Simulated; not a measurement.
# KCNO: single points about a listed cell, part 2 of 3

How do energy, forces, pressure and gap of KCNO change under random distortions, further strains and shifts, distortions that keep the symmetry? Each case is one self-consistent run.

DFT PBE, scalar-relativistic, plane waves, PAW. Earlier steps stand in the parts before.

### Step 4. Back to a minimum

Input file input.yaml:

```yaml
crystal:
  lattice:
    - [0.0, 4.3880175117, 4.204532945]
    - [3.6264446288, 0.0, 4.204532945]
    - [3.6264446288, 4.3880175117, 0.0]
  atoms:
    - { symbol: K, position: [0.25, 0.25, 0.25] }
    - { symbol: K, position: [0.75, 0.75, 0.75] }
    - { symbol: C, position: [0.0, 0.0, 0.0] }
    - { symbol: C, position: [0.5, 0.5, 0.5] }
    - { symbol: "N", position: [0.3783221255, 0.3783221255, 0.6216778745] }
    - { symbol: "N", position: [0.6216778745, 0.6216778745, 0.3783221255] }
    - { symbol: O, position: [0.8532664613, 0.1467335387, 0.8532664613] }
    - { symbol: O, position: [0.1467335387, 0.8532664613, 0.1467335387] }
basis:
  ecutwfc: 420
kpoints:
  mp_grid: { grid: [6, 6, 6] }
hamiltonian:
  xc: pbe
scf:
  occupations: { method: gaussian, width: 0.02 }
output:
  forces: true
  stress: true
  eigenvalues: true
relax:
  adjacent_minimum: "off"
  f_tol: 0.02
  max_steps: 40
  cell: { stress_tol: 0.1 }
```

Launch:

```
$ dft run input.yaml --threads 1 --pin off --max-ram 2560MiB --backend cpu --events-out ev --progress --plain --runs-dir out
```

The log of the run:

```text
Warning: RAYON_NUM_THREADS=1 ignored (pool sized by the plan → 1); use --threads N
Engine: dft, aarch64-unknown-linux-gnu
Pseudopotentials: kind: paw
Pseudopotential: K, paw, valence charge 9, recommended cutoff 420 eV (normal), K.paw
Pseudopotential: C, paw, valence charge 4, recommended cutoff 420 eV (normal), C.paw
Pseudopotential: N, paw, valence charge 5, recommended cutoff 420 eV (normal), N.paw
Pseudopotential: O, paw, valence charge 6, recommended cutoff 420 eV (normal), O.paw
Functional definition: PBE
  parameter kappa = 0.804
  parameter beta = 0.06672455060314922
  exchange = pbe_x(kappa = kappa, mu = beta*pi^2/3)
  correlation = pbe_c(beta = beta)
Crystal: 8 atoms, lattice volume = 133.813 Å³
Basis set: ecut = 420 eV, 2629 PW (Γ), exchange–correlation on 90×80×80 points (8 copies of the dense FFT grid, shifted against one another)
Bands: 32, of which v1, the nominal top of the filled ones, is band 24 counted from 1 (23 counted from 0)
Symmetry: 8 space group operations
Space group: Fmmm (ITA 69), of the structure as read, at distance tolerance 5.1e-5 Å
k-points: 46 of 216
Non-local potential: K, projectors of the file, l = 0: 3, l = 1: 2, l = 2: 2
Non-local potential: C, projectors of the file, l = 0: 2, l = 1: 2, l = 2: 1
Non-local potential: N, projectors of the file, l = 0: 2, l = 1: 2, l = 2: 1
Non-local potential: O, projectors of the file, l = 0: 2, l = 1: 2, l = 2: 1
PAW form: soft (Blöchl's): semilocal exchange-correlation on the pseudo side does not see the compensation charge
PAW one-centre angular grid: K, 110 points (default); XC on 64 Gauss nodes
PAW one-centre angular grid: C, 110 points (default); XC on 64 Gauss nodes
PAW one-centre angular grid: N, 110 points (default); XC on 64 Gauss nodes
PAW one-centre angular grid: O, 110 points (default); XC on 64 Gauss nodes
Initial density: superposition of atomic densities (neutral atoms: chi_scale 0, normalization atom), corrected by the library's trained network
Initial wavefunctions: pseudopotential atomic-orbital guess
Functional: x = pbe(κ = 0.804, μ = 0.2195149727645171), c = pbe(β = 0.06672455060314922)
SCF iter   1: F=—  HF=-5474.303605 eV  |F-HF|=—  |Δ(HF+E_count)|=         —  Δρ=2.22e-2  dr2=1.08e0  ethr=1.77e-3  ⟨swp⟩=7.6  Hψ=7620  notcnv=0
preconditioner: auto → Resta (q_TF=auto, 2.300 Å⁻¹)  ε∞=3.1  [insulator: Δε(μ)=1.759 eV  Ē_g=13.854 eV  σ=0.020 eV  W_gap=1.00  n_scr=26 (ndim 8)  ℏωp=20.3 eV  f_vac=0.081  D(μ)=0.00/eV (n_scr^D=0)  ε∞_Penn≈3.1]
SCF iter   2: F=—  HF=-5474.026898 eV  |F-HF|=—  |Δ(HF+E_count)|=   2.77e-1  Δρ=9.48e-3  dr2=1.30e-1  ethr=1.77e-3  ⟨swp⟩=2.0  Hψ=2592  notcnv=0  defer=128
SCF iter   3: F=—  HF=-5473.996998 eV  |F-HF|=—  |Δ(HF+E_count)|=   2.99e-2  Δρ=5.00e-3  dr2=3.70e-2  ethr=2.72e-4  ⟨swp⟩=2.0  Hψ=3042  notcnv=0  defer=133
SCF iter   4: F=—  HF=-5473.991120 eV  |F-HF|=—  |Δ(HF+E_count)|=   5.88e-3  Δρ=2.43e-3  dr2=9.38e-3  ethr=7.71e-5  ⟨swp⟩=2.2  Hψ=2575  notcnv=0  defer=133
SCF iter   5: F=—  HF=-5473.989884 eV  |F-HF|=—  |Δ(HF+E_count)|=   1.24e-3  Δρ=8.45e-4  dr2=9.25e-4  ethr=1.95e-5  ⟨swp⟩=2.0  Hψ=2543  notcnv=0  defer=133
SCF iter   6: F=—  HF=-5473.990084 eV  |F-HF|=—  |Δ(HF+E_count)|=   2.00e-4  Δρ=3.63e-4  dr2=2.92e-4  ethr=1.93e-6  ⟨swp⟩=2.0  Hψ=1963  notcnv=0  defer=133
SCF iter   7: F=—  HF=-5473.990147 eV  |F-HF|=—  |Δ(HF+E_count)|=   6.27e-5  Δρ=3.44e-4  dr2=3.28e-4  ethr=6.09e-7  ⟨swp⟩=2.0  Hψ=1890  notcnv=0  defer=133
SCF iter   8: F=—  HF=-5473.990107 eV  |F-HF|=—  |Δ(HF+E_count)|=   4.04e-5  Δρ=2.05e-4  dr2=1.04e-4  ethr=6.09e-7  ⟨swp⟩=1.0  Hψ=1339  notcnv=0  defer=133
SCF iter   9: F=—  HF=-5473.990089 eV  |F-HF|=—  |Δ(HF+E_count)|=   1.82e-5  Δρ=5.68e-5  dr2=8.80e-6  ethr=2.17e-7  ⟨swp⟩=1.0  Hψ=1339  notcnv=0  defer=133
SCF iter  10: F=—  HF=-5473.990261 eV  |F-HF|=—  |Δ(HF+E_count)|=   1.72e-4  Δρ=1.37e-5  dr2=2.75e-7  ethr=1.83e-8  ⟨swp⟩=2.0  Hψ=1484  notcnv=0  defer=133
SCF iter  11: F=-5473.990261 eV  HF=-5473.990261 eV  |F-HF|=2.23e-9  |Δ(HF+E_count)|=   3.20e-8  Δρ=2.12e-6  dr2=4.22e-9  ethr=2.08e-10  ⟨swp⟩=11.9  Hψ=6805  notcnv=0
SCF 1 converged in 11 iterations: F = -5473.990261 eV  dr2 = 4.22e-9
relax step   1: F+E_penalty+E_count = -5473.99026068 eV  Δ(F+E_penalty+E_count) = +0.000e0 eV  max|allowed force component| = 3.575e1 eV/Å  Δτ_max = 0.0000 Å  P = +20.507 GPa  Ω = 133.813 Å³  (11 SCF iters, dr2 threshold 1.00e-7 eV, accepted)
Crystal: 8 atoms, lattice volume = 128.794 Å³
Basis set: ecut = 420 eV, 2497 PW (Γ), exchange–correlation on 90×80×80 points (8 copies of the dense FFT grid, shifted against one another)
Initial density: handed on by an earlier stage of this run
Initial wavefunctions: those handed on with the density
SCF iter   1: F=—  HF=-5482.309142 eV  |F-HF|=—  |Δ(HF+E_count)|=         —  Δρ=5.26e-2  dr2=3.74e0  ethr=3.10e-3  ⟨swp⟩=7.7  Hψ=7382  notcnv=0  defer=1
preconditioner: auto → Resta (q_TF=auto, 2.314 Å⁻¹)  ε∞=3.4  [insulator: Δε(μ)=0.836 eV  Ē_g=13.472 eV  σ=0.020 eV  W_gap=1.00  n_scr=26 (ndim 8)  ℏωp=20.7 eV  f_vac=0.063  D(μ)=0.00/eV (n_scr^D=0)  ε∞_Penn≈3.4]
SCF iter   2: F=—  HF=-5481.341467 eV  |F-HF|=—  |Δ(HF+E_count)|=   9.68e-1  Δρ=1.78e-2  dr2=2.10e-1  ethr=3.10e-3  ⟨swp⟩=3.1  Hψ=3121  notcnv=0  defer=115
SCF iter   3: F=—  HF=-5481.312036 eV  |F-HF|=—  |Δ(HF+E_count)|=   2.94e-2  Δρ=5.94e-3  dr2=2.70e-2  ethr=4.37e-4  ⟨swp⟩=2.8  Hψ=3078  notcnv=0  defer=112
SCF iter   4: F=—  HF=-5481.309386 eV  |F-HF|=—  |Δ(HF+E_count)|=   2.65e-3  Δρ=2.70e-3  dr2=7.14e-3  ethr=5.63e-5  ⟨swp⟩=2.1  Hψ=2615  notcnv=0  defer=112
SCF iter   5: F=—  HF=-5481.307938 eV  |F-HF|=—  |Δ(HF+E_count)|=   1.45e-3  Δρ=4.37e-4  dr2=3.14e-4  ethr=1.49e-5  ⟨swp⟩=2.0  Hψ=2580  notcnv=0  defer=112
SCF iter   6: F=—  HF=-5481.308243 eV  |F-HF|=—  |Δ(HF+E_count)|=   3.05e-4  Δρ=4.23e-4  dr2=2.18e-4  ethr=6.54e-7  ⟨swp⟩=2.1  Hψ=2445  notcnv=0  defer=112
SCF iter   7: F=—  HF=-5481.308193 eV  |F-HF|=—  |Δ(HF+E_count)|=   5.00e-5  Δρ=1.18e-4  dr2=1.47e-5  ethr=4.54e-7  ⟨swp⟩=2.0  Hψ=2293  notcnv=0  defer=112
SCF iter   8: F=-5481.308193 eV  HF=-5481.308193 eV  |F-HF|=2.92e-7  |Δ(HF+E_count)|=   2.75e-7  Δρ=1.51e-5  dr2=1.72e-7  ethr=1.67e-9  ⟨swp⟩=12.3  Hψ=8712  notcnv=0
SCF 2 converged in 8 iterations: F = -5481.308193 eV  dr2 = 1.72e-7
relax step   2: F+E_penalty+E_count = -5481.30819313 eV  Δ(F+E_penalty+E_count) = -7.318e0 eV  max|allowed force component| = 2.991e0 eV/Å  Δτ_max = 0.1999 Å  P = -1.255 GPa  Ω = 128.794 Å³  energy of the carried Pulay correction = +1.286e-2 eV  (8 SCF iters, dr2 threshold 8.00e-7 eV, accepted)
Crystal: 8 atoms, lattice volume = 134.960 Å³
Basis set: ecut = 420 eV, 2649 PW (Γ), exchange–correlation on 90×80×80 points (8 copies of the dense FFT grid, shifted against one another)
iter 1 solved again at ethr=1.77e-4 eV; its pass at ethr=3.10e-3 eV (dr2=8.49e-2 eV) is discarded
SCF iter   1: F=—  HF=-5481.442504 eV  |F-HF|=—  |Δ(HF+E_count)|=         —  Δρ=9.81e-3  dr2=8.68e-2  ethr=1.77e-4  ⟨swp⟩=2.6  Hψ=8490  notcnv=0
preconditioner: auto → Resta (q_TF=auto, 2.296 Å⁻¹)  ε∞=3.2  [insulator: Δε(μ)=1.874 eV  Ē_g=13.779 eV  σ=0.020 eV  W_gap=1.00  n_scr=26 (ndim 8)  ℏωp=20.2 eV  f_vac=0.080  D(μ)=0.00/eV (n_scr^D=0)  ε∞_Penn≈3.2]
SCF iter   2: F=—  HF=-5481.419220 eV  |F-HF|=—  |Δ(HF+E_count)|=   2.33e-2  Δρ=3.90e-3  dr2=1.33e-2  ethr=1.77e-4  ⟨swp⟩=2.4  Hψ=2591  notcnv=0
SCF iter   3: F=—  HF=-5481.416561 eV  |F-HF|=—  |Δ(HF+E_count)|=   2.66e-3  Δρ=1.50e-3  dr2=3.03e-3  ethr=2.77e-5  ⟨swp⟩=2.1  Hψ=3114  notcnv=0  defer=114
SCF iter   4: F=—  HF=-5481.415948 eV  |F-HF|=—  |Δ(HF+E_count)|=   6.13e-4  Δρ=4.69e-4  dr2=4.00e-4  ethr=6.30e-6  ⟨swp⟩=2.0  Hψ=2211  notcnv=0  defer=114
SCF iter   5: F=—  HF=-5481.416097 eV  |F-HF|=—  |Δ(HF+E_count)|=   1.49e-4  Δρ=1.45e-4  dr2=2.82e-5  ethr=8.34e-7  ⟨swp⟩=2.1  Hψ=2227  notcnv=0  defer=114
SCF iter   6: F=—  HF=-5481.416101 eV  |F-HF|=—  |Δ(HF+E_count)|=   3.84e-6  Δρ=7.50e-5  dr2=6.31e-6  ethr=5.88e-8  ⟨swp⟩=2.0  Hψ=2370  notcnv=0  defer=114
SCF iter   7: F=-5481.416101 eV  HF=-5481.416101 eV  |F-HF|=1.20e-7  |Δ(HF+E_count)|=   3.65e-7  Δρ=2.34e-5  dr2=7.82e-7  ethr=1.67e-9  ⟨swp⟩=8.6  Hψ=7887  notcnv=0
SCF 3 converged in 7 iterations: F = -5481.416101 eV  dr2 = 7.82e-7
relax step   3: F+E_penalty+E_count = -5481.41610127 eV  Δ(F+E_penalty+E_count) = -1.079e-1 eV  max|allowed force component| = 2.610e-1 eV/Å  Δτ_max = 0.0536 Å  P = -0.257 GPa  Ω = 134.960 Å³  energy of the carried Pulay correction = -2.875e-3 eV  (7 SCF iters, dr2 threshold 8.00e-7 eV, accepted)
[... 11 lines left out ...]
relax step   4: F+E_penalty+E_count = -5481.42401006 eV  Δ(F+E_penalty+E_count) = -7.909e-3 eV  max|allowed force component| = 3.454e-2 eV/Å  Δτ_max = 0.0074 Å  P = -0.019 GPa  Ω = 133.050 Å³  energy of the carried Pulay correction = +1.924e-3 eV  (6 SCF iters, dr2 threshold 8.00e-7 eV, accepted)
[... 10 lines left out ...]
relax step   5: F+E_penalty+E_count = -5481.42384465 eV  Δ(F+E_penalty+E_count) = +1.654e-4 eV  max|allowed force component| = 5.028e-3 eV/Å  Δτ_max = 0.0028 Å  P = -0.006 GPa  Ω = 133.158 Å³  energy of the carried Pulay correction = +1.650e-3 eV  (5 SCF iters, dr2 threshold 7.46e-8 eV, accepted)
[... 10 lines left out ...]
relax step   6: F+E_penalty+E_count = -5481.42783421 eV  Δ(F+E_penalty+E_count) = -3.990e-3 eV  max|allowed force component| = 5.800e-3 eV/Å  Δτ_max = 0.0000 Å  P = +0.030 GPa  Ω = 133.158 Å³  stress off target by 2.27e-1 GPa  SCF on the basis re-selected at this cell (its energy is not comparable with the rows above)  (6 SCF iters)
[... 11 lines left out ...]
relax step   7: F+E_penalty+E_count = -5481.42799892 eV  Δ(F+E_penalty+E_count) = -1.647e-4 eV  max|allowed force component| = 6.056e-2 eV/Å  Δτ_max = 0.0058 Å  P = -0.040 GPa  Ω = 133.409 Å³  energy of the carried Pulay correction = -7.647e-4 eV  (6 SCF iters, dr2 threshold 1.29e-7 eV, accepted)
[... 9 lines left out ...]
relax step   8: F+E_penalty+E_count = -5481.42793094 eV  Δ(F+E_penalty+E_count) = +6.798e-5 eV  max|allowed force component| = 4.605e-2 eV/Å  Δτ_max = 0.0026 Å  P = -0.044 GPa  Ω = 133.498 Å³  energy of the carried Pulay correction = -9.604e-4 eV  (5 SCF iters, dr2 threshold 2.29e-7 eV, accepted)
[... 10 lines left out ...]
relax step   9: F+E_penalty+E_count = -5481.42802756 eV  Δ(F+E_penalty+E_count) = -9.662e-5 eV  max|allowed force component| = 4.255e-3 eV/Å  Δτ_max = 0.0017 Å  P = +0.006 GPa  Ω = 133.497 Å³  energy of the carried Pulay correction = -9.142e-4 eV  (5 SCF iters, dr2 threshold 1.33e-7 eV, accepted)
iter 1 solved again at ethr=4.01e-8 eV; its pass at ethr=3.10e-3 eV (dr2=1.93e-5 eV) is discarded
SCF iter   1: F=—  HF=-5481.428778 eV  |F-HF|=—  |Δ(HF+E_count)|=         —  Δρ=6.58e-5  dr2=4.45e-7  ethr=4.01e-8  ⟨swp⟩=3.9  Hψ=12120  notcnv=0
preconditioner: auto → Resta (q_TF=auto, 2.301 Å⁻¹)  ε∞=3.2  [insulator: Δε(μ)=2.062 eV  Ē_g=13.841 eV  σ=0.020 eV  W_gap=1.00  n_scr=26 (ndim 8)  ℏωp=20.3 eV  f_vac=0.068  D(μ)=0.00/eV (n_scr^D=0)  ε∞_Penn≈3.2]
SCF iter   2: F=—  HF=-5481.429010 eV  |F-HF|=—  |Δ(HF+E_count)|=   2.32e-4  Δρ=3.36e-5  dr2=1.16e-7  ethr=9.28e-10  ⟨swp⟩=2.0  Hψ=2185  notcnv=0
SCF iter   3: F=—  HF=-5481.429031 eV  |F-HF|=—  |Δ(HF+E_count)|=   2.15e-5  Δρ=4.04e-6  dr2=1.44e-8  ethr=2.42e-10  ⟨swp⟩=2.0  Hψ=2484  notcnv=0
SCF iter   4: F=—  HF=-5481.429031 eV  |F-HF|=—  |Δ(HF+E_count)|=   3.27e-8  Δρ=8.01e-7  dr2=5.54e-10  ethr=3.00e-11  ⟨swp⟩=2.0  Hψ=2208  notcnv=0
SCF iter   5: F=-5481.429031 eV  HF=-5481.429031 eV  |F-HF|=1.73e-10  |Δ(HF+E_count)|=  5.40e-10  Δρ=2.24e-7  dr2=8.51e-11  ethr=1.00e-12  ⟨swp⟩=5.5  Hψ=5322  notcnv=0
SCF 10 converged in 5 iterations: F = -5481.429031 eV  dr2 = 8.51e-11
relax step  10: F+E_penalty+E_count = -5481.42903121 eV  Δ(F+E_penalty+E_count) = -1.004e-3 eV  max|allowed force component| = 3.777e-3 eV/Å  Δτ_max = 0.0000 Å  P = +0.018 GPa  Ω = 133.497 Å³  stress off target by 6.87e-2 GPa  SCF on the basis re-selected at this cell (its energy is not comparable with the rows above)  (5 SCF iters)
basis re-selected at this cell: Δ(F+E_penalty+E_count) = -1.004e-3 eV, ΔP = +0.012 GPa vs the last step (what re-selecting the basis moved, of the pressure what is left beyond the Pulay correction that the steps carried, after the strain that the cell walked since its last selection, with what the two solves' SCF thresholds leave and, on support functions, any second-order correction that the steps lacked; it is no measure of the basis error at this ecutwfc). This SCF's stress stands 6.87e-2 GPa from its target on what of the cell is left free (relax.cell.stress_tol is 1.00e-1 GPa) and its largest allowed force component is 3.78e-3 eV/Å (relax.f_tol is 2.00e-2 eV/Å): within both
SCF converged after 5 iterations
Free energy (F): -5481.429031 eV
Harris-Foulkes:  -5481.429031 eV  (|F-HF|=1.73e-10)
Internal energy: -5481.429031 eV  (E = F + TS)
E sigma→0 (E₀):  -5481.429031 eV
Fermi energy:    5.330517 eV
--- Per-component energies (eV) ---
  E_band       = -378.192759
  E_kinetic    = 1292.589983
  E_local      = -2885.636759  (includes V_loc(G=0)·N_el)
  E_nonlocal   = 270.173930
  E_hartree    = 954.409698
  E_xc         = -629.481217
  E_vxc        = -782.952062  (∫ρ·V_xc dr)
  E_paw        = -2333.161345  (= ΣΔE_a)
  E_vpaw       = -181.192318  (= ΣTr[D̂ρ^β])
  E_aug_tail   = 0.005099  (compensation charges beyond the density's cutoff)
  E_ewald      = -2150.328420
  E_smearing   = -0.000000  (= −TS)
  E_closure    = -0.000000  (closes the sum)
  Σ components = -5481.429031   (vs F -5481.429031, Δ=0.00e0)
--- Forces (eV/Å), atoms counted from 1 ---
  atom   1  K     -0.00000000    -0.00000000     0.00000000
  atom   2  K      0.00000000     0.00000000    -0.00000000
  atom   3  C      0.00000000     0.00000000     0.00000000
  atom   4  C      0.00000000     0.00000000     0.00000000
  atom   5  N      0.00000000     0.00000000    -0.00377669
  atom   6  N      0.00000000    -0.00000000     0.00377669
  atom   7  O      0.00000000    -0.00062139    -0.00000000
  atom   8  O      0.00000000     0.00062139     0.00000000
  max |Σ_I F_I| component: 1.73e-18 eV/Å
--- Stress (GPa, compression-positive) ---
       -0.003051       0.000000       0.000000
        0.000000      -0.011712       0.000000
        0.000000       0.000000       0.068675
  P = ⅓ Tr σ = 0.0180 GPa (0.180 kbar)
--- Band table (eV; the first three rows and the last of 46) ---
  k-point 0: bands = ["-25.5496", "-25.4976", "-21.8184", "-20.8587", "-12.7176", "-10.7163", "-9.2754", "-9.1540", "-9.1145", "-8.9793", "-8.9359", "-8.8690", "-6.7045", "-5.5471", "-5.3846", "-5.3168", "-1.8939", "-1.8224", "-0.6218", "0.3029", "0.3551", "0.8848", "4.0247", "4.1548", "6.3617", "6.9018", "6.9582", "9.6629", "10.5879", "10.9309", "11.1035", "11.5203"]
  k-point 1: bands = ["-25.5457", "-25.5008", "-21.8194", "-20.8590", "-12.7226", "-10.7244", "-9.2472", "-9.1555", "-9.1204", "-8.9658", "-8.9359", "-8.8942", "-6.6925", "-5.5321", "-5.3848", "-5.3238", "-1.8979", "-1.8325", "-0.5585", "0.2782", "0.3428", "0.8598", "4.0264", "4.1234", "6.6515", "6.8534", "6.9419", "9.7756", "10.3951", "10.5660", "11.0010", "11.5574"]
  k-point 2: bands = ["-25.5356", "-25.5097", "-21.8216", "-20.8596", "-12.7328", "-10.7391", "-9.1812", "-9.1556", "-9.1210", "-8.9699", "-8.9525", "-8.9219", "-6.6652", "-5.5060", "-5.3902", "-5.3329", "-1.9173", "-1.8438", "-0.4178", "0.2150", "0.3267", "0.8203", "3.9822", "4.1002", "6.7575", "6.9262", "7.3749", "9.7060", "9.9264", "10.1745", "11.0344", "11.2080"]
  k-point 45: bands = ["-25.5419", "-25.5013", "-21.8268", "-20.8601", "-12.7327", "-10.6962", "-9.2873", "-9.2126", "-9.0582", "-9.0119", "-8.9362", "-8.8484", "-6.5813", "-5.4640", "-5.4014", "-5.3707", "-2.0172", "-1.8898", "-0.4404", "0.2683", "0.3568", "0.6946", "4.1553", "4.2993", "6.6375", "6.8747", "7.4934", "9.8830", "10.2117", "10.3907", "10.5109", "10.6408"]
--- Relaxed structure (8 steps of the walk, 8 accepted, 2 SCFs on fresh bases) ---
  F+E_penalty+E_count = -5481.42903121 eV   max|allowed force component| = 3.777e-3 eV/Å   (the final SCF, on the basis selected at the relaxed cell)
  cell:  # Å, volume = 133.4969 Å³
    - [0.0, 4.231114691170522, 4.385954764446453]
    - [3.5968496990881427, 0.0, 4.385954764446453]
    - [3.5968496990881427, 4.231114691170522, 0.0]
  atoms:
    - { symbol: K, position: [0.24999999999999997, 0.25, 0.25] }
    - { symbol: K, position: [0.75, 0.7500000000000002, 0.7499999999999999] }
    - { symbol: C, position: [4.0763155802483344e-20, 6.238287127525233e-20, -6.23828712752523e-20] }
    - { symbol: C, position: [0.49999999999999994, 0.5, 0.5] }
    - { symbol: N, position: [0.35775222499249343, 0.35775222499249354, 0.6422477750075065] }
    - { symbol: N, position: [0.6422477750075066, 0.6422477750075068, 0.35775222499249326] }
    - { symbol: O, position: [0.8618031266620858, 0.1381968733379142, 0.8618031266620858] }
    - { symbol: O, position: [0.13819687333791386, 0.8618031266620861, 0.13819687333791386] }
```

Wall time 2.3 min (1 thread of Arm Neoverse V1, shared host); peak memory 0.48 GiB.

Relaxation path:

```
step  energy from step 1 (eV/cell)  largest force component (eV/Å)  pressure (GPa)  volume (Å³)
   1                        0.0000                         35.7520           20.51       133.81
   2                       -7.3179                          2.9906           -1.26       128.79
   3                       -7.4258                          0.2610           -0.26       134.96
   4                       -7.4337                          0.0345           -0.02       133.05
   5                       -7.4336                          0.0050           -0.01       133.16
   6                       -7.4376                          0.0058            0.03       133.16
   7                       -7.4377                          0.0606           -0.04       133.41
   8                       -7.4377                          0.0460           -0.04       133.50
   9                       -7.4378                          0.0043            0.01       133.50
  10                       -7.4388                          0.0038            0.02       133.50
```

Step 1 is the start. Steps 6, 10 each repeat the geometry before them on a plane-wave basis chosen anew, so the energy can jump there without any move.

Lengths and angles in the start's conventional setting:

|  | before | after | change |
| --- | --- | --- | --- |
| a (Å) | 7.253 | 7.194 | -0.8 % |
| b (Å) | 8.409 | 8.772 | +4.3 % |
| c (Å) | 8.776 | 8.462 | -3.6 % |
| volume (Å³/atom) | 16.73 | 16.69 | -0.2 % |
| shortest distance (Å) | 1.023 | 1.169 | +14.3 % |
| space group (0.01 Å) | Fmmm | Fmmm | same |

Forces and stress were held to the start's 8 operations: a distortion of lower symmetry was not tested.

### Step 5. A random distortion, cell strained

The change: strain xx, yy, zz, yz, xz, xy = -2.5, -4.0, -4.1, +0.0, -0.2, -0.9 %; atoms moved by 0.15 Å root mean square, at most 0.22 Å.

Input file input.yaml:

```yaml
crystal:
  lattice:
    - [-0.0488772998, 4.1254369623, 4.2111606158]
    - [3.4741992501, -0.0332340708, 4.2039062972]
    - [3.4431420454, 4.0922028915, -0.0072543187]
  atoms:
    - { symbol: K, position: [0.2433090036, 0.2371064994, 0.2495846284] }
    - { symbol: K, position: [0.7665234618, 0.7616480488, 0.7195779345] }
    - { symbol: C, position: [0.0373579537, -0.036822547, -0.0181702949] }
    - { symbol: C, position: [0.4973418556, 0.4834427364, 0.4988745968] }
    - { symbol: "N", position: [0.3390934657, 0.3836177884, 0.6363763015] }
    - { symbol: "N", position: [0.6442877659, 0.6394714281, 0.3542323225] }
    - { symbol: O, position: [0.8354879875, 0.1567770931, 0.90291415] }
    - { symbol: O, position: [0.136597107, 0.874760352, 0.1566117602] }
basis:
  ecutwfc: 420
kpoints:
  mp_grid: { grid: [6, 6, 6] }
hamiltonian:
  xc: pbe
scf:
  occupations: { method: gaussian, width: 0.02 }
output:
  forces: true
  stress: true
  eigenvalues: true
```

Launch:

```
$ dft run input.yaml --threads 1 --pin off --max-ram 2560MiB --backend cpu --events-out ev --progress --plain --runs-dir out
```

The log of the run, cut to the lines that bear on the results:

```text
Warning: RAYON_NUM_THREADS=1 ignored (pool sized by the plan → 1); use --threads N
[...]
[... 5 set-up lines as earlier in the session ...]
[...]
  atom   5  N      1.08260484    -0.77097945   -15.17032063
  atom   6  N     -0.27393106     0.22376449    -0.05387011
  atom   7  O     -2.45760941     2.21751790     0.07129644
  atom   8  O     -1.24154235     2.06706295    -0.04603054
[...]
--- Stress (GPa, compression-positive) ---
        0.642796       2.290168      -2.252023
        2.290173       2.976925       1.897040
       -2.252023       1.897040      24.705016
  P = ⅓ Tr σ = 9.4416 GPa (94.416 kbar)
--- Band table (eV; the first three rows and the last of 112) ---
[...]
```

Wall time 64 s (1 thread of Arm Neoverse V1, shared host); peak memory 0.56 GiB.

Sizes of the forces (eV/Å): K1 0.30, K2 0.42, C3 5.70, C4 15.27, N5 15.23, N6 0.36, O7 3.31, O8 2.41.

(Part 2 of 3 ends here.)
